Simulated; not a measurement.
# TmF: what a guessed cell relaxes into

Where does this trial cell of TmF go when cell and atoms are let free?

Program: an electronic-structure code. Level of theory: DFT PBE, scalar-relativistic, plane waves, PAW; 4f electrons in the core of a trivalent norm-conserving potential. These are calculated values, not measurements.

### Step 1. The starting structure

Symmetry: P-6m2, No. 187, hexagonal system. Conventional cell: a = 3.196 Å, b = 3.196 Å, c = 5.101 Å, α = 90.00°, β = 90.00°, γ = 120.00°. Tm (site symmetry -6m2) has 6 F at 3.15 Å and 6 Tm at 3.20 Å in its first shell of neighbours. F (site symmetry -6m2) is surrounded by 6 Tm at 3.15 Å and 6 F at 3.20 Å.

Coordinates:

```cif
data_structure
_symmetry_space_group_name_H-M 'P 1'
_symmetry_Int_Tables_number 1
_cell_length_a 3.1957
_cell_length_b 3.1957
_cell_length_c 5.1009
_cell_angle_alpha 90.000
_cell_angle_beta 90.000
_cell_angle_gamma 120.000
_cell_volume 45.11
loop_
_atom_site_label
_atom_site_type_symbol
_atom_site_fract_x
_atom_site_fract_y
_atom_site_fract_z
_atom_site_occupancy
Tm1 Tm 0.66667 0.33333 0.00000 1
F1 F 0.00000 0.00000 0.50000 1
```

Recipe of the guess: species swapped into a database cell of TbSm (P-6m2, No. 187), with Tm on the Tb sites and F on the Sm sites. The dimensions are guesses.

### Step 2. A first look at the guess

Contents of input.yaml:

```yaml
crystal:
  lattice:
    - [3.19569796, 0.0, 0.0]
    - [-1.59784898, 2.76755562, 0.0]
    - [0.0, 0.0, 5.10092764]
  atoms:
    - { symbol: Tm, position: [0.66666667, 0.33333333, 0.0] }
    - { symbol: F, position: [0.0, 0.0, 0.5] }
basis:
  ecutwfc: 690
kpoints:
  mp_grid: { grid: [6, 6, 4] }
hamiltonian:
  xc: pbe
  pseudopotentials:
    kind: paw
    paw: { Tm: "pseudopotentials/pbe/nc/lanthanide_3plus/Tm.nc.paw" }
scf:
  occupations: { method: gaussian, width: 0.1 }
  lower_state_search: "off"
output:
  forces: true
  stress: true
  eigenvalues: true
```

The run is started by

```
> dft run input.yaml --threads 1 --pin off --max-ram 2560MiB --backend cpu --events-out ev --progress --plain --runs-dir out
```

The log of the run, cut to the lines that bear on the results:

```text
[...]
SCF converged after 10 iterations
Free energy (F): -2056.253781 eV
[...]
E sigma→0 (E₀):  -2056.249642 eV
Entropy (-TS):   -0.008279 eV (-4.139 meV/atom)
Fermi energy:    7.480358 eV
[...]
--- Forces (eV/Å), atoms counted from 1 ---
  atom   1  Tm    -0.00000000     0.00000000    -0.00000000
  atom   2  F     -0.00000000     0.00000000    -0.00000000
[...]
--- Stress (GPa, compression-positive) ---
        5.366662      -0.000000      -0.000000
       -0.000000       5.366662       0.000000
       -0.000000       0.000000     -28.255683
  P = ⅓ Tr σ = -5.8408 GPa (-58.408 kbar)
--- Band table (eV; the first three rows and the last of 21) ---
  k-point 0: bands = ["-46.3222", "-19.2889", "-18.5368", "-18.5368", "-15.0653", "2.7041", "2.8289", "4.1626", "4.1626", "8.3623", "9.2376", "9.2376", "12.2992"]
[...]
```

Run time: 4.4 s. Hardware: 1 thread of Intel Xeon at 2.50GHz (Skylake/Cascade Lake), shared host; peak memory 0.32 GiB.

Read-out: pressure -5.8 GPa, largest force 0.00 eV/Å, gap on this mesh none (metal). A guess like this is first relaxed loosely on the coarse mesh.

### Step 3. Rough relaxation on the coarse mesh

input.yaml, as its differences from that of step 2:

```diff
@@ -24 +24,6 @@
   eigenvalues: true
+relax:
+  adjacent_minimum: "off"
+  f_tol: 0.04
+  max_steps: 70
+  cell: { stress_tol: 0.4 }
```

The run is started by

```
> dft run input.yaml --threads 1 --pin off --max-ram 2560MiB --backend cpu --events-out ev --progress --plain --runs-dir out
```

The log of the run:

```text
Warning: RAYON_NUM_THREADS=1 ignored (pool sized by the plan → 1); use --threads N
Tm: read from a norm-conserving record beside PAW files; such a site has no one-centre terms, and under a hybrid no exact exchange with its core (scaled_semilocal), whatever hamiltonian.pseudopotentials.frozen_core_exchange says
Engine: dft, x86_64-unknown-linux-gnu
Pseudopotentials: kind: paw
Pseudopotential: Tm, nc, valence charge 11, recommended cutoff 680.284656 eV (normal), <dir>
Pseudopotential: F, paw, valence charge 7, recommended cutoff 420 eV (normal), F.paw
Functional definition: PBE
  parameter kappa = 0.804
  parameter beta = 0.06672455060314922
  exchange = pbe_x(kappa = kappa, mu = beta*pi^2/3)
  correlation = pbe_c(beta = beta)
Crystal: 2 atoms, lattice volume = 45.114 Å³
Basis set: ecut = 690 eV, 1809 PW (Γ), exchange–correlation on 60×60×90 points (8 copies of the dense FFT grid, shifted against one another)
Bands: 13, of which v1, the nominal top of the filled ones, is band 9 counted from 1 (8 counted from 0)
Symmetry: 12 space group operations
Space group: P-6m2 (ITA 187), of the structure as read, at distance tolerance 3.6e-5 Å
k-points: 21 of 144 (time reversal used)
Non-local potential: Tm, projectors of the file, l = 0: 2, l = 1: 2, l = 2: 2, l = 3: 1
Non-local potential: F, projectors of the file, l = 0: 2, l = 1: 2, l = 2: 1
PAW form: soft (Blöchl's): semilocal exchange-correlation on the pseudo side does not see the compensation charge
PAW one-centre angular grid: F, 110 points (default); XC on 64 Gauss nodes
Initial density: superposition of atomic densities (chi_scale 0.1, normalization cell, long waves kept (reshape's long-wave potential 0.20 eV rms))
Initial wavefunctions: pseudopotential atomic-orbital guess
Functional: x = pbe(κ = 0.804, μ = 0.2195149727645171), c = pbe(β = 0.06672455060314922)
SCF iter   1: F=—  HF=-2081.309190 eV  |F-HF|=—  |Δ(HF+E_count)|=         —  Δρ=6.38e-1  dr2=3.29e2  ethr=3.10e-3  ⟨swp⟩=5.9  Hψ=1577  notcnv=0
preconditioner: auto → none  [metal: Δε(μ)=0.026 eV  Ē_g=7.140 eV  σ=0.100 eV  W_gap=0.14  n_scr=8 (ndim 8)  ℏωp=17.5 eV  f_vac=0.000  D(μ)=3.18/eV (n_scr^D=34)  sad-step TF]
SCF iter   2: F=—  HF=-2056.496564 eV  |F-HF|=—  |Δ(HF+E_count)|=    2.48e1  Δρ=4.45e-2  dr2=1.21e0  ethr=3.10e-3  ⟨swp⟩=4.0  Hψ=915  notcnv=0  defer=1
SCF iter   3: F=—  HF=-2056.303843 eV  |F-HF|=—  |Δ(HF+E_count)|=   1.93e-1  Δρ=1.86e-2  dr2=2.85e-1  ethr=3.10e-3  ⟨swp⟩=2.1  Hψ=528  notcnv=0
SCF iter   4: F=—  HF=-2056.257408 eV  |F-HF|=—  |Δ(HF+E_count)|=   4.64e-2  Δρ=4.60e-3  dr2=1.73e-2  ethr=1.58e-3  ⟨swp⟩=2.2  Hψ=498  notcnv=0
SCF iter   5: F=—  HF=-2056.255608 eV  |F-HF|=—  |Δ(HF+E_count)|=   1.80e-3  Δρ=2.55e-3  dr2=6.36e-3  ethr=9.59e-5  ⟨swp⟩=1.0  Hψ=338  notcnv=0
SCF iter   6: F=—  HF=-2056.254258 eV  |F-HF|=—  |Δ(HF+E_count)|=   1.35e-3  Δρ=1.57e-3  dr2=1.84e-3  ethr=3.53e-5  ⟨swp⟩=1.0  Hψ=273  notcnv=0
SCF iter   7: F=—  HF=-2056.254034 eV  |F-HF|=—  |Δ(HF+E_count)|=   2.24e-4  Δρ=8.87e-4  dr2=8.07e-4  ethr=1.02e-5  ⟨swp⟩=1.0  Hψ=273  notcnv=0
SCF iter   8: F=—  HF=-2056.253820 eV  |F-HF|=—  |Δ(HF+E_count)|=   2.14e-4  Δρ=3.00e-4  dr2=8.75e-5  ethr=4.49e-6  ⟨swp⟩=1.1  Hψ=275  notcnv=0
SCF iter   9: F=—  HF=-2056.253781 eV  |F-HF|=—  |Δ(HF+E_count)|=   3.85e-5  Δρ=4.03e-5  dr2=1.47e-6  ethr=4.86e-7  ⟨swp⟩=2.0  Hψ=362  notcnv=0
SCF iter  10: F=-2056.253781 eV  HF=-2056.253781 eV  |F-HF|=1.02e-8  |Δ(HF+E_count)|=   2.68e-7  Δρ=4.53e-6  dr2=1.22e-8  ethr=5.56e-10  ⟨swp⟩=4.2  Hψ=1512  notcnv=0
SCF 1 converged in 10 iterations: F = -2056.253781 eV  dr2 = 1.22e-8
relax step   1: F+E_penalty+E_count = -2056.25378098 eV  Δ(F+E_penalty+E_count) = +0.000e0 eV  max|allowed force component| = 4.626e-18 eV/Å  Δτ_max = 0.0000 Å  P = -5.841 GPa  Ω = 45.114 Å³  (10 SCF iters, dr2 threshold 1.00e-7 eV, accepted)
Crystal: 2 atoms, lattice volume = 43.715 Å³
Basis set: ecut = 690 eV, 1761 PW (Γ), exchange–correlation on 60×60×90 points (8 copies of the dense FFT grid, shifted against one another)
Initial density: handed on by an earlier stage of this run
Initial wavefunctions: those handed on with the density
iter 1 solved again at ethr=3.61e-4 eV; its pass at ethr=3.10e-3 eV (dr2=6.49e-2 eV) is discarded
SCF iter   1: F=—  HF=-2056.656081 eV  |F-HF|=—  |Δ(HF+E_count)|=         —  Δρ=8.81e-3  dr2=6.43e-2  ethr=3.61e-4  ⟨swp⟩=1.0  Hψ=1905  notcnv=0
preconditioner: auto → none  [insulator: Δε(μ)=1.072 eV  Ē_g=5.942 eV  σ=0.100 eV  W_gap=0.54  n_scr=8 (ndim 8)  ℏωp=15.9 eV  f_vac=0.000  D(μ)=1.59/eV (n_scr^D=8)  ε∞_Penn≈8.1]
SCF iter   2: F=—  HF=-2056.639608 eV  |F-HF|=—  |Δ(HF+E_count)|=   1.65e-2  Δρ=2.60e-3  dr2=4.10e-3  ethr=3.57e-4  ⟨swp⟩=2.2  Hψ=371  notcnv=0
SCF iter   3: F=—  HF=-2056.639176 eV  |F-HF|=—  |Δ(HF+E_count)|=   4.32e-4  Δρ=9.34e-4  dr2=1.91e-4  ethr=2.28e-5  ⟨swp⟩=1.8  Hψ=467  notcnv=0
SCF iter   4: F=—  HF=-2056.639274 eV  |F-HF|=—  |Δ(HF+E_count)|=   9.86e-5  Δρ=1.96e-4  dr2=9.12e-6  ethr=1.06e-6  ⟨swp⟩=2.8  Hψ=457  notcnv=0
SCF iter   5: F=—  HF=-2056.639278 eV  |F-HF|=—  |Δ(HF+E_count)|=   3.26e-6  Δρ=3.32e-5  dr2=3.31e-7  ethr=5.07e-8  ⟨swp⟩=2.0  Hψ=375  notcnv=0
SCF iter   6: F=-2056.639278 eV  HF=-2056.639278 eV  |F-HF|=8.77e-10  |Δ(HF+E_count)|=   3.07e-7  Δρ=3.45e-6  dr2=4.93e-9  ethr=1.11e-9  ⟨swp⟩=5.2  Hψ=1248  notcnv=0
SCF 2 converged in 6 iterations: F = -2056.639278 eV  dr2 = 4.93e-9
relax step   2: F+E_penalty+E_count = -2056.63927789 eV  Δ(F+E_penalty+E_count) = -3.855e-1 eV  max|allowed force component| = 1.388e-17 eV/Å  Δτ_max = 0.0000 Å  P = -6.170 GPa  Ω = 43.715 Å³  energy of the carried Pulay correction = +1.869e-3 eV  (6 SCF iters, dr2 threshold 2.00e-7 eV, accepted)
Crystal: 2 atoms, lattice volume = 41.648 Å³
Basis set: ecut = 690 eV, 1663 PW (Γ), exchange–correlation on 60×60×90 points (8 copies of the dense FFT grid, shifted against one another)
iter 1 solved again at ethr=6.65e-4 eV; its pass at ethr=3.10e-3 eV (dr2=1.20e-1 eV) is discarded
SCF iter   1: F=—  HF=-2056.983699 eV  |F-HF|=—  |Δ(HF+E_count)|=         —  Δρ=1.29e-2  dr2=1.19e-1  ethr=6.65e-4  ⟨swp⟩=1.0  Hψ=1923  notcnv=0
preconditioner: auto → none  [metal: Δε(μ)=0.029 eV  Ē_g=6.424 eV  σ=0.100 eV  W_gap=0.16  n_scr=8 (ndim 8)  ℏωp=16.3 eV  f_vac=0.000  D(μ)=1.46/eV (n_scr^D=8)]
SCF iter   2: F=—  HF=-2056.951648 eV  |F-HF|=—  |Δ(HF+E_count)|=   3.21e-2  Δρ=3.13e-3  dr2=7.43e-3  ethr=6.59e-4  ⟨swp⟩=2.5  Hψ=413  notcnv=0
SCF iter   3: F=—  HF=-2056.949844 eV  |F-HF|=—  |Δ(HF+E_count)|=   1.80e-3  Δρ=1.07e-3  dr2=2.76e-4  ethr=4.13e-5  ⟨swp⟩=1.3  Hψ=426  notcnv=0
SCF iter   4: F=—  HF=-2056.949926 eV  |F-HF|=—  |Δ(HF+E_count)|=   8.15e-5  Δρ=2.53e-4  dr2=1.23e-5  ethr=1.54e-6  ⟨swp⟩=2.3  Hψ=400  notcnv=0
SCF iter   5: F=—  HF=-2056.949943 eV  |F-HF|=—  |Δ(HF+E_count)|=   1.71e-5  Δρ=3.76e-5  dr2=3.62e-7  ethr=6.81e-8  ⟨swp⟩=2.1  Hψ=358  notcnv=0
SCF iter   6: F=-2056.949943 eV  HF=-2056.949943 eV  |F-HF|=2.55e-9  |Δ(HF+E_count)|=   3.28e-7  Δρ=3.37e-6  dr2=4.20e-9  ethr=1.11e-9  ⟨swp⟩=5.1  Hψ=1302  notcnv=0
SCF 3 converged in 6 iterations: F = -2056.949943 eV  dr2 = 4.20e-9
relax step   3: F+E_penalty+E_count = -2056.94994307 eV  Δ(F+E_penalty+E_count) = -3.107e-1 eV  max|allowed force component| = 1.388e-17 eV/Å  Δτ_max = 0.0000 Å  P = -5.584 GPa  Ω = 41.648 Å³  energy of the carried Pulay correction = +4.800e-3 eV  (6 SCF iters, dr2 threshold 2.00e-7 eV, accepted)
[... 11 lines left out ...]
relax step   4: F+E_penalty+E_count = -2057.18600028 eV  Δ(F+E_penalty+E_count) = -2.361e-1 eV  max|allowed force component| = 3.238e-17 eV/Å  Δτ_max = 0.0000 Å  P = -3.504 GPa  Ω = 38.741 Å³  energy of the carried Pulay correction = +9.221e-3 eV  (6 SCF iters, dr2 threshold 2.00e-7 eV, accepted)
[... 11 lines left out ...]
relax step   5: F+E_penalty+E_count = -2057.33090651 eV  Δ(F+E_penalty+E_count) = -1.449e-1 eV  max|allowed force component| = 4.163e-17 eV/Å  Δτ_max = 0.0000 Å  P = -1.615 GPa  Ω = 36.708 Å³  energy of the carried Pulay correction = +1.247e-2 eV  (6 SCF iters, dr2 threshold 2.00e-7 eV, accepted)
[... 12 lines left out ...]
relax step   6: F+E_penalty+E_count = -2057.37891706 eV  Δ(F+E_penalty+E_count) = -4.801e-2 eV  max|allowed force component| = 4.626e-17 eV/Å  Δτ_max = 0.0000 Å  P = -0.165 GPa  Ω = 35.339 Å³  energy of the carried Pulay correction = +1.475e-2 eV  (6 SCF iters, dr2 threshold 2.00e-7 eV, accepted)
[... 12 lines left out ...]
relax step   7: F+E_penalty+E_count = -2057.38215193 eV  Δ(F+E_penalty+E_count) = -3.235e-3 eV  max|allowed force component| = 4.626e-17 eV/Å  Δτ_max = 0.0000 Å  P = +0.262 GPa  Ω = 34.903 Å³  energy of the carried Pulay correction = +1.548e-2 eV  (6 SCF iters, dr2 threshold 2.00e-7 eV, accepted)
[... 11 lines left out ...]
relax step   8: F+E_penalty+E_count = -2057.38418440 eV  Δ(F+E_penalty+E_count) = -2.032e-3 eV  max|allowed force component| = 2.776e-17 eV/Å  Δτ_max = 0.0000 Å  P = -0.062 GPa  Ω = 35.166 Å³  energy of the carried Pulay correction = +1.503e-2 eV  (6 SCF iters, dr2 threshold 2.00e-7 eV, accepted)
Basis set: ecut = 690 eV, 1427 PW (Γ), exchange–correlation on 60×60×72 points (8 copies of the dense FFT grid, shifted against one another)
Initial wavefunctions: pseudopotential atomic-orbital guess (no wavefunctions were taken with the density)
iter 1 solved again at ethr=9.12e-8 eV; its pass at ethr=3.10e-3 eV (dr2=1.64e-5 eV) is discarded
SCF iter   1: F=—  HF=-2057.381528 eV  |F-HF|=—  |Δ(HF+E_count)|=         —  Δρ=4.27e-4  dr2=3.56e-6  ethr=9.12e-8  ⟨swp⟩=3.0  Hψ=2200  notcnv=0
preconditioner: auto → none  [insulator: Δε(μ)=0.258 eV  Ē_g=8.528 eV  σ=0.100 eV  W_gap=0.69  n_scr=8 (ndim 8)  ℏωp=17.7 eV  f_vac=0.000  D(μ)=0.30/eV (n_scr^D=0)  ε∞_Penn≈5.3]
SCF iter   2: F=—  HF=-2057.381551 eV  |F-HF|=—  |Δ(HF+E_count)|=   2.23e-5  Δρ=2.14e-4  dr2=8.88e-7  ethr=1.98e-8  ⟨swp⟩=1.1  Hψ=284  notcnv=0
SCF iter   3: F=—  HF=-2057.381559 eV  |F-HF|=—  |Δ(HF+E_count)|=   8.46e-6  Δρ=2.69e-6  dr2=5.71e-10  ethr=4.93e-9  ⟨swp⟩=2.0  Hψ=439  notcnv=0
iter 4 did not close the SCF: its close was put off for the readings that it lacked (scf_convergence_deferred on its scf_iter line)
SCF iter   4: F=-2057.381559 eV  HF=-2057.381559 eV  |F-HF|=1.09e-11  |Δ(HF+E_count)|=   1.00e-9  Δρ=4.46e-7  dr2=4.11e-11  ethr=3.17e-12  ⟨swp⟩=2.0  Hψ=463  notcnv=0
iter 5 did not close the SCF: its close was put off for the readings that it lacked (scf_convergence_deferred on its scf_iter line)
SCF iter   5: F=-2057.381559 eV  HF=-2057.381559 eV  |F-HF|=4.55e-13  |Δ(HF+E_count)|=  1.82e-12  Δρ=1.07e-7  dr2=2.27e-12  ethr=1.00e-12  ⟨swp⟩=1.6  Hψ=369  notcnv=0
SCF iter   6: F=-2057.381559 eV  HF=-2057.381559 eV  |F-HF|=0.00e0  |Δ(HF+E_count)|=  4.55e-13  Δρ=3.18e-8  dr2=1.47e-13  ethr=1.00e-12  ⟨swp⟩=1.9  Hψ=673  notcnv=0
SCF 9 converged in 6 iterations: F = -2057.381559 eV  dr2 = 1.47e-13
relax step   9: F+E_penalty+E_count = -2057.38155907 eV  Δ(F+E_penalty+E_count) = +2.625e-3 eV  max|allowed force component| = 3.701e-17 eV/Å  Δτ_max = 0.0000 Å  P = -0.182 GPa  Ω = 35.166 Å³  stress off target by 3.72e-1 GPa  SCF on the basis re-selected at this cell (its energy is not comparable with the rows above)  (6 SCF iters)
basis re-selected at this cell: Δ(F+E_penalty+E_count) = +2.625e-3 eV, ΔP = -0.120 GPa vs the last step (what re-selecting the basis moved, of the pressure what is left beyond the Pulay correction that the steps carried, after the strain that the cell walked since its last selection, with what the two solves' SCF thresholds leave and, on support functions, any second-order correction that the steps lacked; it is no measure of the basis error at this ecutwfc). The dense FFT grid was sized anew with the basis: this SCF ran on 30×30×36 points, the steps before it on 30×30×45, so part of this shift can come from that change (see relax.cell in the input reference). This SCF's stress stands 3.72e-1 GPa from its target on what of the cell is left free (relax.cell.stress_tol is 4.00e-1 GPa) and its largest allowed force component is 3.70e-17 eV/Å (relax.f_tol is 4.00e-2 eV/Å): within both
SCF converged after 6 iterations
Free energy (F): -2057.381559 eV
Harris-Foulkes:  -2057.381559 eV  (|F-HF|=0.00e0)
Internal energy: -2057.380043 eV  (E = F + TS)
E sigma→0 (E₀):  -2057.380801 eV
Entropy (-TS):   -0.001516 eV (-0.758 meV/atom)
Fermi energy:    11.907407 eV
--- Per-component energies (eV) ---
  E_band       = -156.601617
  E_kinetic    = 519.050447
  E_local      = -1080.830359  (includes V_loc(G=0)·N_el)
  E_nonlocal   = 55.539231
  E_hartree    = 364.510041
  E_xc         = -397.426109
  E_vxc        = -313.828811  (∫ρ·V_xc dr)
  E_paw        = -200.107243  (= ΣΔE_a)
  E_vpaw       = -65.552383  (= ΣTr[D̂ρ^β])
  E_aug_tail   = 0.000187  (compensation charges beyond the density's cutoff)
  E_ewald      = -1318.116238
  E_smearing   = -0.001516  (= −TS)
  E_closure    = 0.000000  (closes the sum)
  Σ components = -2057.381559   (vs F -2057.381559, Δ=0.00e0)
--- Forces (eV/Å), atoms counted from 1 ---
  atom   1  Tm     0.00000000    -0.00000000    -0.00000000
  atom   2  F      0.00000000    -0.00000000    -0.00000000
  max |Σ_I F_I| component: 2.22e-16 eV/Å
--- Stress (GPa, compression-positive) ---
       -0.087632       0.000000      -0.000000
        0.000000      -0.087632       0.000000
       -0.000000       0.000000      -0.372230
  P = ⅓ Tr σ = -0.1825 GPa (-1.825 kbar)
--- Band table (eV; the first three rows and the last of 21) ---
  k-point 0: bands = ["-41.9546", "-15.0050", "-14.4127", "-14.2446", "-14.2446", "4.0383", "4.5897", "4.5897", "7.5372", "11.1199", "13.7206", "13.7206", "16.3879"]
  k-point 1: bands = ["-41.9526", "-15.4528", "-14.2401", "-14.2401", "-13.9431", "3.3484", "4.5933", "4.5933", "8.6222", "11.9975", "13.5497", "13.5497", "16.1284"]
  k-point 2: bands = ["-41.9506", "-15.7139", "-14.2356", "-14.2356", "-13.6600", "2.8467", "4.5960", "4.5960", "9.5672", "13.4197", "13.4197", "13.5863", "15.8370"]
  k-point 20: bands = ["-41.8798", "-14.9744", "-14.8248", "-14.8023", "-14.2439", "3.4770", "3.8045", "4.0258", "12.2019", "13.4686", "13.5691", "14.0147", "16.1405"]
--- Relaxed structure (8 steps of the walk, 8 accepted, 1 SCFs on fresh bases) ---
  F+E_penalty+E_count = -2057.38155907 eV   max|allowed force component| = 3.701e-17 eV/Å   (the final SCF, on the basis selected at the relaxed cell)
  cell:  # Å, volume = 35.1657 Å³
    - [3.249717826659647, 2.9987048652749453e-18, 1.3559618892727762e-17]
    - [-1.6248589133298235, 2.8143381930184095, -6.779809446363873e-18]
    - [2.1643670839929095e-17, 1.3913189331363975e-32, 3.8450087654383216]
  atoms:
    - { symbol: Tm, position: [0.6666666666666666, 0.3333333333333333, 0.0] }
    - { symbol: F, position: [-9.251858607474689e-18, -1.8503717008154225e-17, 0.5] }
```

It took 34 s on 1 thread of Intel Xeon at 2.50GHz (Skylake/Cascade Lake), shared host; peak memory 0.34 GiB.

The steps of the relaxation:

| step | E - E(step 1) (eV/cell) | largest force component (eV/Å) | pressure (GPa) | volume (Å³) |
| --- | --- | --- | --- | --- |
| 1 | 0.0000 | 0.0000 | -5.84 | 45.11 |
| 2 | -0.3855 | 0.0000 | -6.17 | 43.71 |
| 3 | -0.6962 | 0.0000 | -5.58 | 41.65 |
| 4 | -0.9322 | 0.0000 | -3.50 | 38.74 |
| 5 | -1.0771 | 0.0000 | -1.62 | 36.71 |
| 6 | -1.1251 | 0.0000 | -0.16 | 35.34 |
| 7 | -1.1284 | 0.0000 | 0.26 | 34.90 |
| 8 | -1.1304 | 0.0000 | -0.06 | 35.17 |
| 9 | -1.1278 | 0.0000 | -0.18 | 35.17 |

Step 1 is the start. Step 9 repeats the geometry before it on a plane-wave basis chosen anew for that cell, so its energy need not be comparable with the rows above.

|  | before | after | change |
| --- | --- | --- | --- |
| a (Å) | 3.196 | 3.250 | +1.7 % |
| b (Å) | 3.196 | 3.250 | +1.7 % |
| c (Å) | 5.101 | 3.845 | -24.6 % |
| volume (Å³/atom) | 22.56 | 17.58 | -22.1 % |
| shortest distance (Å) | 3.148 | 2.686 | -14.7 % |
| space group (0.01 Å) | P-6m2 | P-6m2 | same |

The run keeps the 12 symmetry operations of the start, so it could not have lowered the symmetry.

[end of part 1 of 2]
